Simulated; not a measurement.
# HfBrF₃: reading failed and doubtful runs

Aim: try 3 inputs for HfBrF₃ as typed, read how each ends, and find what has to change.

The runs use an electronic-structure code, Gaussian basis; the settings change from run to run.

## Step 1: The relaxed structure

The geometry comes from an earlier relaxation with PBE0-D4 in a triple-zeta def2 set; it is a stationary point. Hf takes a core potential in def2 sets; no spin-orbit term is included.

SMILES `[F][Hf]([F])([F])[Br]`, 5 atoms, charge 0, spin multiplicity 1.

Atoms are counted from 1 here; the program's logs count them from 0.

Bond lengths: F1–Hf2 1.890 Å, Hf2–F3 1.890 Å, Hf2–F4 1.890 Å, Hf2–Br5 2.496 Å. Angles: F1–Hf2–F3 108.7°, F1–Hf2–F4 108.7°, F1–Hf2–Br5 110.3°, F3–Hf2–F4 108.7°, F3–Hf2–Br5 110.3°, F4–Hf2–Br5 110.3°.

## Step 2: Input 1

in.yaml reads:

```yaml
crystal:
  periodic: [false, false, false]
  atoms:
    - {symbol: F, position_ang: [-0.834203, -0.379485, 1.687525]}
    - {symbol: Hf, position_ang: [0.009675, -0.118124, 0.017156]}
    - {symbol: F, position_ang: [1.780041, -0.769819, 0.125322]}
    - {symbol: F, position_ang: [-0.921550, -1.111556, -1.293001]}
    - {symbol: Br, position_ang: [0.015838, 2.305385, -0.578501]}
basis:
  gaussian: {orbitals: def2-mTZVP, nuclear_model: gaussian}
magnetization: {spin_polarized: true, initial_magnetization: 4}
hamiltonian: {xc: {name: revPBE0}, dispersion: d3bjatm}
accuracy: high
```

On the command line:

```bash
> dft run in.yaml --threads 4 --pin off --events-out ev --progress --plain --max-ram 10444MiB
```

Standard output:

```text
Functional definition: revPBE0
  name "revPBE0"
  cite "Zhang & Yang, Phys. Rev. Lett. 80, 890 (1998) doi:10.1103/PhysRevLett.80.890"
  cite "Adamo & Barone, J. Chem. Phys. 110, 6158 (1999) doi:10.1063/1.478522"
  cite "Perdew, Burke & Ernzerhof, Phys. Rev. Lett. 77, 3865 (1996) doi:10.1103/PhysRevLett.77.3865"
  parameter a = 0.25
  parameter kappa = 1.245
  parameter beta = 0.06672455060314922
  exchange = (1 - a)*pbe_x(kappa = kappa, mu = beta*pi^2/3) + a*exact_x
  correlation = pbe_c(beta = beta)
2393 factors; integrals over basis functions are off by at most 1.0e-7 eV
mean field evaluation 1: about -79477.8341 eV, gradient 5.4e1 eV
mean field evaluation 2: about -79375.3504 eV, gradient 1.7e2 eV
mean field evaluation 4: about -79485.5545 eV, gradient 3.7e1 eV
mean field evaluation 8: about -79491.3499 eV, gradient 3.9e0 eV
mean field evaluation 16: about -79491.6543 eV, gradient 2.7e-1 eV
mean field evaluation 32: about -79491.6610 eV, gradient 3.1e-2 eV
mean field evaluation 64: about -79491.6611 eV, gradient 3.2e-4 eV
Error: SIGTERM received: run cancelled behind 76 evaluations of the mean field
```

It took 91 s on 4 threads of Arm Neoverse V1, shared host.

Diagnosis: Time ran out. The spin is set far too high for this molecule. It asks for 4 unpaired electrons; the ground state has 0. Cure: set initial_magnetization back to that of the ground state.

## Step 3: Input 2

in.yaml reads:

```yaml
crystal:
  periodic: [false, false, false]
  atoms:
    - {symbol: F, position_ang: [-0.768870, -0.394901, 1.706690]}
    - {symbol: Hf, position_ang: [1.848606, -0.787470, 0.162908]}
    - {symbol: F, position_ang: [1.798606, -0.837470, 0.112908]}
    - {symbol: F, position_ang: [-0.987989, -1.103937, -1.236370]}
    - {symbol: Br, position_ang: [-0.066327, 2.238258, -0.506100]}
basis:
  gaussian: {orbitals: def2-SVP}
magnetization: {spin_polarized: true, initial_magnetization: 0}
hamiltonian: {xc: {name: PBE-QIDH}}
output: {forces: true}
```

Launched as before.

Standard output:

```text
Functional definition: PBE-QIDH
  name "PBE-QIDH"
  cite "Brémond, Sancho-García, Pérez-Jiménez & Adamo, J. Chem. Phys. 141, 031101 (2014) doi:10.1063/1.4890314"
  cite "Perdew, Burke & Ernzerhof, Phys. Rev. Lett. 77, 3865 (1996) doi:10.1103/PhysRevLett.77.3865"
  parameter a = 3^(-1/3)
  parameter c = 1/3
  exchange = (1 - a)*pbe_x + a*exact_x
  correlation = (1 - c)*pbe_c + c*(mp2_os + mp2_ss)
1015 factors; integrals over basis functions are off by at most 3.5e-4 eV
mean field evaluation 1: about -61808.8129 eV, gradient 1.8e2 eV
mean field evaluation 2: about -61809.1949 eV, gradient 1.8e2 eV
mean field evaluation 4: about -61847.6265 eV, gradient 1.0e2 eV
mean field evaluation 8: about -61884.9209 eV, gradient 2.5e1 eV
mean field evaluation 16: about -61888.2858 eV, gradient 4.5e-1 eV
mean field evaluation 32: about -61892.7439 eV, gradient 6.3e-6 eV
mean field evaluation 64: about -61892.6143 eV, gradient 5.2e0 eV
mean field evaluation 96: about -61892.7405 eV, gradient 6.0e-2 eV
mean field evaluation 128: about -61819.3180 eV, gradient 1.8e2 eV
a density is far from that of the atoms, so the factors are made again for it
1070 factors; integrals over basis functions are off by at most 3.0e-4 eV
mean field evaluation 160: about -61401.2115 eV, gradient 2.7e2 eV
mean field evaluation 192: about -61892.7439 eV, gradient 1.3e-1 eV
mean field evaluation 224: about -61892.6203 eV, gradient 5.0e0 eV
Error: SIGTERM received: run cancelled behind 253 evaluations of the mean field
```

Wall time 91 s (4 threads of Arm Neoverse V1, shared host).

Diagnosis: The run hit its time limit. One atom was put on top of another. The shortest distance is 0.09 Å (Hf2–F3), against 1.89 Å in the relaxed molecule. Its coordinates are also moved off the relaxed structure. Fix: restore the atom's position.

## Step 4: Input 3

in.yaml reads:

```yaml
crystal:
  periodic: [false, false, false]
  atoms:
    - {symbol: F, position_ang: [-0.834203, -0.379485, 1.687525]}
    - {symbol: Hf, position_ang: [0.009675, -0.118124, 0.017156]}
    - {symbol: F, position_ang: [1.780041, -0.769819, 0.125322]}
    - {symbol: F, position_ang: [-0.921550, -1.111556, -1.293001]}
    - {symbol: Br, position_ang: [0.015838, 2.305385, -0.578501]}
basis:
  gaussian: {orbitals: def2-mTZVPP, fitting: {mean_field: def2-universal-jkfit}, final_grid: {core_spheres: 20, valence_spheres: 16, degree: 47}}
hamiltonian: {xc: {name: CAM-B3LYP}, dispersion: d3bj}
multiplicity: 3
output: {forces: true}
```

Launched as before.

Standard output:

```text
Error: YAML parse error: error: line 12 column 1: unknown field `multiplicity`, expected one of crystal, accuracy, basis, kpoints, hamiltonian, magnetization, projection, total_charge, correlation, batch, efield, external_charges, scf, relax, neb, saddle, md, ramp, phonons, dielectric, real_time, elastic, magnetic_configurations, gw, evaluate, workflow, output, checkpoint, execution
  --> <input>:12:1
   |
10 |   gaussian: {orbitals: def2-mTZVPP, fitting: {mean_field: def2-un…
11 | hamiltonian: {xc: {name: CAM-B3LYP}, dispersion: d3bj}
12 | multiplicity: 3
   | ^ unknown field `multiplicity`, expected one of crystal, accuracy, basis, kpoints, hamiltonian, magnetization, projection, total_charge, correlation, batch, efield, external_charges, scf, relax, neb, saddle, md, ramp, phonons, dielectric, real_time, elastic, magnetic_configurations, gw, evaluate, workflow, output, checkpoint, execution
13 | output: {forces: true}
   |
```

Run time: 0.05 s. Hardware: 4 threads of Arm Neoverse V1, shared host.

**Diagnosis.** Refused before any calculation. The input holds a key that doesn't belong there. Cure: remove the key, or spell it as the input reference has it.

## Step 5: Summary

```
input                  level    ended                                            cause    time
    1     revPBE0/def2-mTZVP  timeout   the spin is set far too high for this molecule    91 s
    2      PBE-QIDH/def2-SVP  timeout               one atom was put on top of another    91 s
    3  CAM-B3LYP/def2-mTZVPP  refused  the input holds a key that doesn't belong there  0.05 s
```

In words: 2 timeout, 1 refused. A refusal costs next to no computing time.
